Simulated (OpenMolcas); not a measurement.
# Pa⁴⁺ among point charges: CASSCF levels and susceptibility

How does a field of 4 point charges split the states of Pa⁴⁺, and what χT follows?

The numbers are computed with OpenMolcas 26.06 (state-averaged CASSCF, spin-orbit coupling by RASSI with atomic mean-field integrals), except any that are marked as measured or tabulated.

**1. Starting point**

```
Species                           : Pa⁴⁺ (protactinium, Z = 91, 87 electrons)
Basis                             : ANO-RCC-VDZP [8s7p5d3f1g], 84 functions
Scalar Hamiltonian                : DKH2, point nucleus
Inactive shells                   : 1s 2s 2p 3s 3p 3d 4s 4p 4d 4f 5s 5p 5d 6s 6p
Active space                      : 1 electron in 7 orbitals (5f)
Some configurations of this space : 5f
Orbitals                          : optimised for the highest spin of each parity, averaged over all roots
```

Outer shells as boxes (Hund's rule):

5f
```
5f [↑ ][  ][  ][  ][  ][  ][  ]
```

The ion sits among 4 point charges of -0.5 e arranged as a tetrahedron (Td), 2.78 Å from the ion.

Each step is its own input file, run in one work folder so that later steps find the files of earlier ones. Labels, J, g values, rates, χT and fits are worked out afterwards by a script from the matrices that RASSI stores.

**2. One- and two-electron integrals**

a.inp reads:

```
&GATEWAY
Coord
1

Pa 0.0 0.0 0.0
Basis=ANO-RCC-VDZP
Group=NoSym
NoMove
AngMom=0.0 0.0 0.0
AMFI
XField
4 Angstrom 0
1.605034 1.605034 1.605034 -0.500000
1.605034 -1.605034 -1.605034 -0.500000
-1.605034 1.605034 -1.605034 -0.500000
-1.605034 -1.605034 1.605034 -0.500000
&SEWARD
```

Command:

```
> OMP_NUM_THREADS=1 MOLCAS_MEM=2252 MOLCAS_PROJECT=a pymolcas a.inp > a.log
```

The program printed:

```text
Basis set label: PA.ANO-RCC...8S7P5D3F1G.

      Electronic valence basis set:
      ------------------
      Associated Effective Charge  91.000000 au
      Associated Actual Charge     91.000000 au
      Nuclear Model: Point charge

      Shell  nPrim  nBasis  Cartesian Spherical Contaminant
         s      27       8        X
         p      24       7        X
         d      18       5                 X
         f      14       3                 X
         g       6       1                 X
                  Relativistic Douglas-Kroll-Hess integrals:
                    - DKH order of Hamiltonian: 2
                    - DKH order of Properties : 0
                  Atomic mean-field integrals
```

**3. Reference wave functions, doublets, 7 roots**

a.inp reads:

```
&RASSCF
FileOrb=start.orb
Symmetry=1
Spin=2
nActEl=1 0 0
Inactive=43
Ras2=7
CIRoot=7 7 1
SDav=7
CIMx=300
Iter=120 100
PrWF=0.3
OrbListing=Nothing
MaxOrb=0
>>> COPY $Project.JobIph JOB001
```

start.orb holds the contracted functions of the basis, ordered by shell, or the orbitals of the step before.

The program printed:

```text
Wave function specifications:
      -----------------------------

      Number of closed shell electrons          86
      Number of electrons in active shells       1
      Max number of holes in RAS1 space          0
      Max nr of electrons in RAS3 space          0
      Number of inactive orbitals               43
      Number of active orbitals                  7
      Number of secondary orbitals              34
      Spin quantum number                      0.5
      State symmetry                             1
Orbital specifications:
      -----------------------

      Symmetry species                           1
                                                 a
      Frozen orbitals                            0
      Inactive orbitals                         43
      Active orbitals                            7
      RAS1 orbitals                              0
      RAS2 orbitals                              7
      RAS3 orbitals                              0
      Secondary orbitals                        34
      Deleted orbitals                           0
      Number of basis functions                 84
      Number of CSFs                             7
      Number of root(s) required                 7
      Iter CI   SX   CI       RASSCF       Energy    max ROT     max BLB   max BLB  Level Ln srch  Step   QN
          iter iter root      energy       change     param      element    value   shift minimum  type update
 Nr of preliminary CI iterations:   1
      Total energies have been shifted. Add               -27000.00 au
        1   1    7    0  -176.85724935    0.00E+00  -1.36E-01*  43  55 1  2.13E-01*  0.35   0.00    SX    NO
        2   1    6    0  -176.94528356   -8.80E-02*  8.19E-03   37  66 1  5.12E-02*  0.45   0.00    SX    NO
        3   1    6    0  -176.94877539   -3.49E-03*  3.54E-03   42  54 1  1.43E-02*  0.44   0.00    SX    NO
        4   1    5    0  -176.94901353   -2.38E-04*  1.13E-03   42  54 1  3.91E-03*  0.44   0.00    SX    NO
        5   1    5    0  -176.94903559   -2.21E-05*  4.71E-04   42  54 1  1.39E-03*  0.44   1.42    LS   YES
        6   1    5    0  -176.94903771   -2.11E-06*  4.90E-04   38  67 1 -6.40E-04*  0.44   1.00    QN   YES
        7   1    4    0  -176.94903847   -7.61E-07*  2.66E-04   41  60 1  9.56E-05   0.44   1.00    QN   YES
        8   1    4    0  -176.94903852   -5.69E-08*  2.20E-04   41  60 1  4.12E-05   0.44   1.83    LS   YES
        9   1    4    0  -176.94903854   -1.46E-08* -4.30E-05   39  68 1  2.00E-05   0.44   1.00    QN   YES
       10   1    3    0  -176.94903854   -2.04E-09  -2.77E-05   37  66 1  4.87E-06   0.44   1.43    QN   YES
      Convergence after 10 iterations
       11   1    3    0  -176.94903854   -2.95E-10  -2.77E-05   43  59 1 -2.22E-06   0.44   1.43    QN   YES
      Natural orbitals and occupation numbers for root  1
      sym 1:   0.000000   0.000000   0.000000   1.000000  -0.000000   0.000000   0.000000
      Natural orbitals and occupation numbers for root  2
      sym 1:   0.000000   0.000000   1.000000   0.000000   0.000000   0.000000  -0.000000
      Natural orbitals and occupation numbers for root  3
      sym 1:   1.000000   0.000000   0.000000   0.000000   0.000000   0.000000  -0.000000
::    RASSCF root number  1 Total energy: -27176.94932337
::    RASSCF root number  2 Total energy: -27176.94932337
::    RASSCF root number  3 Total energy: -27176.94932337
::    RASSCF root number  4 Total energy: -27176.94900073
::    RASSCF root number  5 Total energy: -27176.94900073
::    RASSCF root number  6 Total energy: -27176.94900073
::    RASSCF root number  7 Total energy: -27176.94829748
```

**4. RASSI: spin-orbit coupling between the states**

a.inp reads:

```
&RASSI
NrOfJobIphs=1 7
1 2 3 4 5 6 7
IphNames
JOB001
EJob
SpinOrbit
DIPRint=1.0
SOCoupling=1000.0
Subsets=2
Property=9
'ANGMOM' 1 'ANGMOM' 2 'ANGMOM' 3 'MLTPL  1' 1 'MLTPL  1' 2 'MLTPL  1' 3
'AMFI' 1 'AMFI' 2 'AMFI' 3
SOProperty=3
'ANGMOM' 1 'ANGMOM' 2 'ANGMOM' 3
```

The program printed:

```text
SPIN-FREE ENERGIES:
  (Shifted by EMIN (a.u.) =     -27176.9493233656)

 SF State       Relative EMIN(au)   Rel lowest level(eV)    D:o, cm**(-1)      L_eff

     1             0.0000000000        0.0000000000              0.0000         3.0
     2             0.0000000000        0.0000000000              0.0000         3.0
     3             0.0000000000        0.0000000000              0.0000         3.0
     4             0.0003226306        0.0087792272             70.8092         3.0
     5             0.0003226306        0.0087792272             70.8092         3.0
     6             0.0003226306        0.0087792272             70.8092         3.0
     7             0.0010258843        0.0279157340            225.1556         3.0
     Dipole printing threshold changed to   1.00000000E+00

++ Dipole transition strengths (spin-free states):
   -----------------------------------------------
     for osc. strength at least  1.00000000E+00

  ( Max oscillator strength is only    3.9919526962988109E-008 )
--
Eigenvalues of complex Hamiltonian:
   -----------------------------------
  (Shifted by EMIN (a.u.) =     -27176.9493233656)

 SO State       Relative EMIN(au)   Rel lowest level(eV)    D:o, cm**(-1)     J-value

     1            -0.0165417208        0.0000000000              0.0000         2.1
     2            -0.0165417208        0.0000000000              0.0000         1.5
     3            -0.0165417208        0.0000000000              0.0000         1.9
     4            -0.0165417208        0.0000000000              0.0000         2.4
     5            -0.0160600346        0.0131073496            105.7179         2.0
     6            -0.0160600346        0.0131073496            105.7179         2.0
     7             0.0124900696        0.7899952639           6371.7415         2.8
     8             0.0124900696        0.7899952639           6371.7415         2.8
     9             0.0127024190        0.7957735831           6418.3468         2.8
    10             0.0127024190        0.7957735831           6418.3468         2.8
    11             0.0127024190        0.7957735831           6418.3468         2.8
    12             0.0127024190        0.7957735831           6418.3468         2.8
    13             0.0132423449        0.8104657169           6536.8468         2.8
    14             0.0132423449        0.8104657169           6536.8468         2.8
Weights of the five most important spin-orbit-free states for each spin-orbit state.

 SO State  Total energy (au)           Spin-free states, spin, and weights
 -------------------------------------------------------------------------------------------------------
    1        -0.016542       3 0.5  0.4235    5 0.5  0.1780    4 0.5  0.1432    1 0.5  0.1404    2 0.5  0.0839
    2        -0.016542       2 0.5  0.2569    1 0.5  0.2074    6 0.5  0.1954    3 0.5  0.1836    4 0.5  0.1107
    3        -0.016542       2 0.5  0.3343    1 0.5  0.3055    6 0.5  0.2030    4 0.5  0.0963    5 0.5  0.0528
    4        -0.016542       3 0.5  0.2487    1 0.5  0.2105    5 0.5  0.1927    2 0.5  0.1887    4 0.5  0.1192
    5        -0.016060       7 0.5  0.4169    6 0.5  0.1944    5 0.5  0.1944    4 0.5  0.1944    1 0.5  0.0000
    6        -0.016060       7 0.5  0.4169    6 0.5  0.1944    5 0.5  0.1944    4 0.5  0.1944    1 0.5  0.0000
    7         0.012490       2 0.5  0.3333    1 0.5  0.3333    3 0.5  0.3333    4 0.5  0.0000    6 0.5  0.0000
    8         0.012490       2 0.5  0.3333    1 0.5  0.3333    3 0.5  0.3333    4 0.5  0.0000    6 0.5  0.0000
    9         0.012702       5 0.5  0.4121    6 0.5  0.1904    3 0.5  0.1493    2 0.5  0.1398    1 0.5  0.0630
   10         0.012702       5 0.5  0.4172    6 0.5  0.1772    3 0.5  0.1542    2 0.5  0.1377    1 0.5  0.0602
   11         0.012702       4 0.5  0.3856    6 0.5  0.2440    1 0.5  0.1746    2 0.5  0.0946    3 0.5  0.0829
   12         0.012702       4 0.5  0.3793    6 0.5  0.2523    1 0.5  0.1717    2 0.5  0.0973    3 0.5  0.0831
```

Time for these steps: 8 s (1 thread, shared host).

States without spin-orbit coupling:

```
state  degeneracy  E (cm-1)  free-ion L (%)
  2T2           3         0         F (100)
  2T1           3        71         F (100)
  2A1           1       225         F (100)
```

With spin-orbit coupling:

```json
{"E (cm-1)": "0.0", "Degeneracy": "4", "Label": "Γ8", "2S+1": "2", "J": "2.50", "abs mJ (%)": "1/2 (50)", "g": ""}
{"E (cm-1)": "105.7", "Degeneracy": "2", "Label": "Γ6", "2S+1": "2", "J": "2.50", "abs mJ (%)": "3/2 (83)", "g": "1.44 1.44 1.44"}
{"E (cm-1)": "6372", "Degeneracy": "2", "Label": "Γ7", "2S+1": "2", "J": "3.50", "abs mJ (%)": "1/2 (58)", "g": "2.67 2.67 2.67"}
{"E (cm-1)": "6418", "Degeneracy": "4", "Label": "Γ8", "2S+1": "2", "J": "3.50", "abs mJ (%)": "3/2 (37)", "g": ""}
{"E (cm-1)": "6537", "Degeneracy": "2", "Label": "Γ6", "2S+1": "2", "J": "3.50", "abs mJ (%)": "5/2 (75)", "g": "3.44 3.44 3.44"}
```

Principal g values are given for doublets only; a zero marks a field direction without first-order Zeeman splitting.

Powder χT (cm³ K/mol): 0.50 at 2 K, 0.52 at 5 K, 0.54 at 10 K, 0.58 at 20 K, 0.68 at 50 K, 0.75 at 100 K, 0.78 at 150 K, 0.79 at 200 K, 0.80 at 250 K, 0.80 at 300 K.

Stevens parameters of the J = 5/2 multiplet, 106 cm⁻¹ wide (cm⁻¹): B40 = -2.936e-01, B44 = -1.468e+00.

Orbitals of the lowest block (energies include the constant potential of the surroundings):

```csv
shell,space,energy (hartree),mean occupation,⟨r²⟩ (bohr²)
1s,inactive,-4150.5418,2.000,0.000241
2s,inactive,-781.1500,2.000,0.00396
2p,inactive,-657.8492,6.000,0.00350
3s,inactive,-200.3871,2.000,0.0258
3p,inactive,-165.3796,6.000,0.0273
3d,inactive,-131.8397,10.000,0.0230
4s,inactive,-53.1112,2.000,0.120
4p,inactive,-41.4145,6.000,0.138
4d,inactive,-28.5783,10.000,0.152
4f,inactive,-15.1220,14.000,0.153
5s,inactive,-13.0022,2.000,0.527
5p,inactive,-9.2808,6.000,0.658
5d,inactive,-4.9215,10.000,0.928
5f,RAS2,,1.000,2.24
6s,inactive,-2.9706,2.000,2.54
6p,inactive,-1.9202,6.000,3.49
```

**5. Results**

| quantity | value |
| --- | --- |
| method | CASSCF |
| spin-free ground state | 2T2, 3-fold in its orbital part |
| first state of the same spin within the active space | 2T1 at 70.8 cm⁻¹ |
| lowest level | 4-fold Γ8 |
| next level | 105.7 cm⁻¹ |
| χT at 300 K | 0.80 cm³ K/mol |
| effective moment at 300 K | 2.53 μB |

The spin-free ground state (2T2) comes to 100 % from free-ion F terms and keeps the highest spin of the shell. Point charges carry no covalency, so the field is a model and not that of real ligands.

Cost: the OpenMolcas run behind this took 8 s (wall time) on one thread (processor not recorded).
